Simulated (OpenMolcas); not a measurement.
# Cm⁵⁺ among point charges: CASSCF levels and susceptibility

Aim: the splitting of the states of Cm⁵⁺ in the field of 8 point charges, its lowest levels with spin-orbit coupling and its magnetic susceptibility.

Method: state-averaged CASSCF, spin-orbit coupling by RASSI with atomic mean-field integrals. Code: OpenMolcas 26.06.

## Step 1: What is computed

```
Species                           : Cm⁵⁺ (curium, Z = 96, 91 electrons)
Basis                             : ANO-RCC-VDZP [8s7p5d3f1g], 84 functions
Scalar Hamiltonian                : DKH2, point nucleus
Inactive shells                   : 1s 2s 2p 3s 3p 3d 4s 4p 4d 4f 5s 5p 5d 6s 6p
Active space                      : 5 electrons in 7 orbitals (5f)
Some configurations of this space : 5f5
Orbitals                          : optimised for the highest spin of each parity, averaged over all roots
```

Outer shells as boxes (Hund's rule):

5f5
```
5f [↑ ][↑ ][↑ ][↑ ][↑ ][  ][  ]
```

The ion sits among 8 point charges of -1 e arranged as a cube (Oh), 2.87 Å from the ion.

Each step is its own input file, run in one work folder so that later steps find the files of earlier ones. Labels, J, g values, rates, χT and fits are worked out afterwards by a script from the matrices that RASSI stores. The input lists half of the charges; inversion (Group=XYZ) makes the rest.

## Step 2: Basis and integrals

a.inp reads:

```
&GATEWAY
Coord
1

Cm 0.0 0.0 0.0
Basis=ANO-RCC-VDZP
Group=XYZ
NoMove
AngMom=0.0 0.0 0.0
AMFI
XField
4 Angstrom 0
1.656995 1.656995 1.656995 -1.000000
1.656995 1.656995 -1.656995 -1.000000
1.656995 -1.656995 1.656995 -1.000000
1.656995 -1.656995 -1.656995 -1.000000
&SEWARD
```

Launch:

```sh
$ OMP_NUM_THREADS=1 MOLCAS_MEM=2252 MOLCAS_PROJECT=a pymolcas a.inp > a.log
```

The log of the run:

```text
Basis set label: CM.ANO-RCC...8S7P5D3F1G.

      Electronic valence basis set:
      ------------------
      Associated Effective Charge  96.000000 au
      Associated Actual Charge     96.000000 au
      Nuclear Model: Point charge

      Shell  nPrim  nBasis  Cartesian Spherical Contaminant
         s      26       8        X
         p      23       7        X
         d      17       5                 X
         f      13       3                 X
         g       5       1                 X
                  Relativistic Douglas-Kroll-Hess integrals:
                    - DKH order of Hamiltonian: 2
                    - DKH order of Properties : 0
                  Atomic mean-field integrals
```

## Step 3: CASSCF: sextets of odd parity, 21 roots

a.inp reads:

```
&RASSCF
FileOrb=start.orb
Symmetry=2
Spin=6
nActEl=5 0 0
Inactive=21 22
Ras2=0 7
CIRoot=21 21 1
SDav=21
CIMx=300
Iter=120 100
PrWF=0.3
OrbListing=Nothing
MaxOrb=0
>>> COPY $Project.JobIph JOB001
```

start.orb holds the contracted functions of the basis, ordered by shell, or the orbitals of the step before.

The log of the run, shortened:

```text
[...]
      Number of active orbitals                  7
[...]
      Spin quantum number                      2.5
[...]
      Active orbitals                            0   7
[...]
      Number of CSFs                            21
      Number of root(s) required                21
[...]
      Convergence after  8 iterations
[...]
      Natural orbitals and occupation numbers for root  1
      sym 2:   0.517304   1.000000   0.483143   0.483143   0.517304   0.999553   0.999553
      Natural orbitals and occupation numbers for root  2
      sym 2:   1.000000   0.998420   0.533661   0.467919   0.533661   0.467919   0.998420
      Natural orbitals and occupation numbers for root  3
      sym 2:   0.406233   0.625173   0.968594   0.968594   0.625173   0.406233   1.000000
::    RASSCF root number  1 Total energy: -31193.92825883
::    RASSCF root number  2 Total energy: -31193.92825883
::    RASSCF root number  3 Total energy: -31193.92825883
[...]
::    RASSCF root number 18 Total energy: -31193.90273369
::    RASSCF root number 19 Total energy: -31193.81061314
::    RASSCF root number 20 Total energy: -31193.81061314
::    RASSCF root number 21 Total energy: -31193.81061314
```

## Step 4: CASSCF: quartets of odd parity, 162 roots

a.inp reads:

```
&RASSCF
FileOrb=start.orb
Symmetry=2
Spin=4
nActEl=5 0 0
Inactive=21 22
Ras2=0 7
CIRoot=162 162 1
SDav=224
CIMx=300
Iter=120 100
PrWF=0.3
OrbListing=Nothing
MaxOrb=0
CIOnly
>>> COPY $Project.JobIph JOB002
```

The log of the run, shortened:

```text
[...]
      Number of active orbitals                  7
[...]
      Spin quantum number                      1.5
[...]
      Active orbitals                            0   7
[...]
      Number of CSFs                           224
      Number of root(s) required               162
[...]
      Natural orbitals and occupation numbers for root  1
      sym 2:   0.819039   0.508702   0.654622   0.663104   0.662965   0.787853   0.903715
      Natural orbitals and occupation numbers for root  2
      sym 2:   0.656946   0.508702   0.886296   0.867329   0.690810   0.653209   0.736708
      Natural orbitals and occupation numbers for root  3
      sym 2:   0.846630   0.642161   0.642897   0.482409   0.592764   0.848478   0.944661
::    RASSCF root number  1 Total energy: -31193.83844260
::    RASSCF root number  2 Total energy: -31193.83844260
::    RASSCF root number  3 Total energy: -31193.83842560
[...]
::    RASSCF root number 27 Total energy: -31193.83712631
::    RASSCF root number 28 Total energy: -31193.83712631
::    RASSCF root number 29 Total energy: -31193.83707879
::    RASSCF root number 30 Total energy: -31193.83707879
```

CIOnly: the orbitals of an earlier block are kept, and only the CI is solved.

## Step 5: Reference wave functions, doublets of odd parity, 162 roots

a.inp reads:

```
&RASSCF
FileOrb=start.orb
Symmetry=2
Spin=2
nActEl=5 0 0
Inactive=21 22
Ras2=0 7
CIRoot=162 162 1
SDav=490
CIMx=300
Iter=120 100
PrWF=0.3
OrbListing=Nothing
MaxOrb=0
CIOnly
>>> COPY $Project.JobIph JOB003
```

The log of the run, shortened:

```text
[...]
      Number of active orbitals                  7
[...]
      Spin quantum number                      0.5
[...]
      Active orbitals                            0   7
[...]
      Number of CSFs                           490
      Number of root(s) required               162
[...]
      Natural orbitals and occupation numbers for root  1
      sym 2:   0.705281   0.445214   0.812981   0.812981   0.705281   0.705281   0.812981
      Natural orbitals and occupation numbers for root  2
      sym 2:   0.935368   0.480641   0.612564   0.700251   0.694360   0.868996   0.707819
      Natural orbitals and occupation numbers for root  3
      sym 2:   0.860565   0.481094   0.609989   0.921268   0.699855   0.703421   0.723809
::    RASSCF root number  1 Total energy: -31193.79312544
::    RASSCF root number  2 Total energy: -31193.79308325
::    RASSCF root number  3 Total energy: -31193.79308325
[...]
::    RASSCF root number 27 Total energy: -31193.78642815
::    RASSCF root number 28 Total energy: -31193.78632519
::    RASSCF root number 29 Total energy: -31193.78632519
::    RASSCF root number 30 Total energy: -31193.78619730
```

CIOnly: the orbitals of an earlier block are kept, and only the CI is solved.

## Step 6: State interaction with spin-orbit coupling

a.inp reads:

```
&RASSI
NrOfJobIphs=3 21 108 41
1 2 3 4 5 6 7 8 9 10 11 12 13 14 15 16 17 18 19 20 21
1 2 3 4 5 6 7 8 9 10 11 12 13 14 15 16 17 18 19 20 21 22 23 24 25 26 27
28 29 30 31 32 33 34 35 36 37 38 39 40 41 42 43 44 45 46 47 48 49 50 51
52 53 54 55 56 57 58 59 60 61 62 63 64 65 66 67 68 69 70 71 72 73 74 75
76 77 78 79 80 81 82 83 84 85 86 87 88 89 90 91 92 93 94 95 96 97 98 99
100 101 102 103 104 105 106 107 108
1 2 3 4 5 6 7 8 9 10 11 12 13 14 15 16 17 18 19 20 21 22 23 24 25 26 27
28 29 30 31 32 33 34 35 36 37 38 39 40 41
IphNames
JOB001
JOB002
JOB003
EJob
SpinOrbit
DIPRint=1.0
SOCoupling=1000.0
Subsets=2
Property=9
'ANGMOM' 1 'ANGMOM' 2 'ANGMOM' 3 'MLTPL  1' 1 'MLTPL  1' 2 'MLTPL  1' 3
'AMFI' 1 'AMFI' 2 'AMFI' 3
SOProperty=3
'ANGMOM' 1 'ANGMOM' 2 'ANGMOM' 3
```

Launch:

```sh
$ OMP_NUM_THREADS=1 MOLCAS_MEM=2252 MOLCAS_PROJECT=a pymolcas a.inp > a.log
```

The log of the run, shortened:

```text
SPIN-FREE ENERGIES:
  (Shifted by EMIN (a.u.) =     -31193.9282588316)
 SF State       Relative EMIN(au)   Rel lowest level(eV)    D:o, cm**(-1)      L_eff
     1             0.0000000000        0.0000000000              0.0000         5.0
     2             0.0000000000        0.0000000000              0.0000         5.0
     3             0.0000000000        0.0000000000              0.0000         5.0
     4             0.0000061968        0.0001686222              1.3600         5.0
     5             0.0000061968        0.0001686222              1.3600         5.0
     6             0.0000061968        0.0001686222              1.3600         5.0
     7             0.0005280057        0.0143677663            115.8839         5.0
     8             0.0005280057        0.0143677663            115.8839         5.0
     9             0.0005631490        0.0153240636            123.5969         5.0
    10             0.0005631490        0.0153240636            123.5969         5.0
[...]
Eigenvalues of complex Hamiltonian:
   -----------------------------------
  (Shifted by EMIN (a.u.) =     -31193.9282588316)
 SO State       Relative EMIN(au)   Rel lowest level(eV)    D:o, cm**(-1)     J-value
     1            -0.0783768349        0.0000000009              0.0000         1.7
     2            -0.0783768349        0.0000000000              0.0000         2.2
     3            -0.0783768349        0.0000000009              0.0000         1.7
     4            -0.0783768349        0.0000000000              0.0000         2.2
     5            -0.0782654592        0.0030306873             24.4441         2.0
     6            -0.0782654592        0.0030306873             24.4441         2.0
     7            -0.0588850558        0.5303983309           4277.9510         2.8
     8            -0.0588850558        0.5303983309           4277.9510         2.8
     9            -0.0586914895        0.5356655388           4320.4339         2.6
    10            -0.0586914895        0.5356655385           4320.4339         2.9
    11            -0.0586914895        0.5356655388           4320.4339         2.6
[...]
```

These steps took 66 s in all on 1 thread, shared host.

States without spin-orbit coupling:

```
state  degeneracy  E (cm-1)  free-ion L (%)
  6T1           3         0         H (100)
  6T2           3         1         H (100)
   6E           2       116         H (100)
  6T1           3       124         H (100)
  6T1           3      5573         F (100)
  6T2           3      5576         F (100)
  6A2           1      5602         F (100)
   4E           2     19712         I (100)
  4T2           3     19716          I (98)
  4A2           1     19728          I (94)
  4T2           3     19818          I (94)
  4T1           3     19839          I (77)
  4T1           3     19855          M (80)
  4T2           3     19861          M (97)
  4A1           1     19864          I (96)
   4E           2     19928         M (100)
  4T1           3     19936          M (99)
  4A1           1     19993          M (96)
  4T1           3     20001          M (75)
  4T2           3     20012          M (84)
  4A2           1     20018          M (85)
  4T1           3     20037          F (73)
  4T2           3     20068          F (81)
  4A2           1     20086          F (81)
```

With spin-orbit coupling:

| E (cm-1) | Degeneracy | Label | 2S+1 | J | abs mJ (%) | g |
| --- | --- | --- | --- | --- | --- | --- |
| 0.0 | 4 | Γ8 | 6 | 2.50 | 1/2 (50) |  |
| 24.4 | 2 | Γ7 | 6 | 2.50 | 3/2 (83) | 0.63 0.63 0.63 |
| 4278 | 2 | Γ7 | 6 | 3.50 | 5/2 (75) | 2.61 2.61 2.61 |
| 4320 | 4 | Γ8 | 6 | 3.50 | 3/2 (37) |  |
| 4322 | 2 | Γ6 | 6 | 3.50 | 1/2 (58) | 1.98 1.98 1.98 |
| 9042 | 4 | Γ8 | 6 | 4.50 | 7/2 (47) |  |
| 9071 | 2 | Γ6 | 6 | 4.50 | 1/2 (58) | 3.92 3.92 3.92 |
| 9074 | 4 | Γ8 | 6 | 4.50 | 3/2 (35) |  |
| 10856 | 4 | Γ8 | 6 | 1.51 | 1/2 (50) |  |
| 11296 | 2 | Γ6 | 6 | 0.52 | 1/2 (100) | 0.58 0.58 0.58 |
| 12102 | 4 | Γ8 | 6 | 2.51 | 1/2 (50) |  |
| 12106 | 2 | Γ7 | 6 | 2.51 | 3/2 (83) | 2.08 2.08 2.08 |
| 13245 | 4 | Γ8 | 6 | 5.50 | 9/2 (42) |  |
| 13245 | 2 | Γ6 | 6 | 5.50 | 7/2 (73) | 4.36 4.36 4.36 |
| 13254 | 4 | Γ8 | 6 | 5.50 | 1/2 (41) |  |
| 13259 | 2 | Γ7 | 6 | 5.50 | 3/2 (46) | 4.33 4.33 4.33 |
| 15455 | 2 | Γ6 | 6 | 3.51 | 1/2 (58) | 3.13 3.13 3.13 |
| 15463 | 4 | Γ8 | 6 | 3.52 | 3/2 (37) |  |
| 15483 | 2 | Γ7 | 6 | 3.53 | 5/2 (75) | 4.05 4.05 4.05 |
| 16341 | 4 | Γ8 | 6 | 6.50 | 1/2 (43) |  |
| 16347 | 2 | Γ7 | 6 | 6.50 | 3/2 (59) | 0.06 0.06 0.06 |
| 16366 | 2 | Γ7 | 6 | 6.49 | 5/2 (62) | 0.86 0.86 0.86 |
| 16373 | 4 | Γ8 | 6 | 6.49 | 7/2 (37) |  |
| 16376 | 2 | Γ6 | 6 | 6.50 | 9/2 (69) | 6.20 6.20 6.20 |

The table of states holds 24 of 69 computed; the rest, higher up, is left out. Principal g values are given for doublets only; a zero marks a field direction without first-order Zeeman splitting.

Powder χT (cm³ K/mol): 0.09 at 2 K, 0.10 at 5 K, 0.11 at 10 K, 0.13 at 20 K, 0.14 at 50 K, 0.15 at 100 K, 0.16 at 150 K, 0.17 at 200 K, 0.17 at 250 K, 0.18 at 300 K.

Stevens parameters of the J = 5/2 multiplet, 24 cm⁻¹ wide (cm⁻¹): B40 = -6.790e-02, B44 = -3.395e-01.

## Step 7: Results

| quantity | value |
| --- | --- |
| method | CASSCF |
| spin-free ground state | 6T1, 3-fold in its orbital part |
| first state of the same spin within the active space | 6T2 at 1.36 cm⁻¹ |
| lowest level | 4-fold Γ8 |
| next level | 24.4 cm⁻¹ |
| χT at 300 K | 0.18 cm³ K/mol |
| effective moment at 300 K | 1.21 μB |

**Reading.** The spin-free ground state (6T1) comes to 100 % from free-ion H terms and keeps the highest spin of the shell. The quartets, doublets rest on orbitals optimised for another spin in at least one step, which raises them against the optimised states. Not all states of the active space went into the spin-orbit step. High states of lower spin are left out of the spin-orbit mixing, so the order of close 5f levels may be wrong. Point charges carry no covalency, so the field is a model and not that of real ligands.
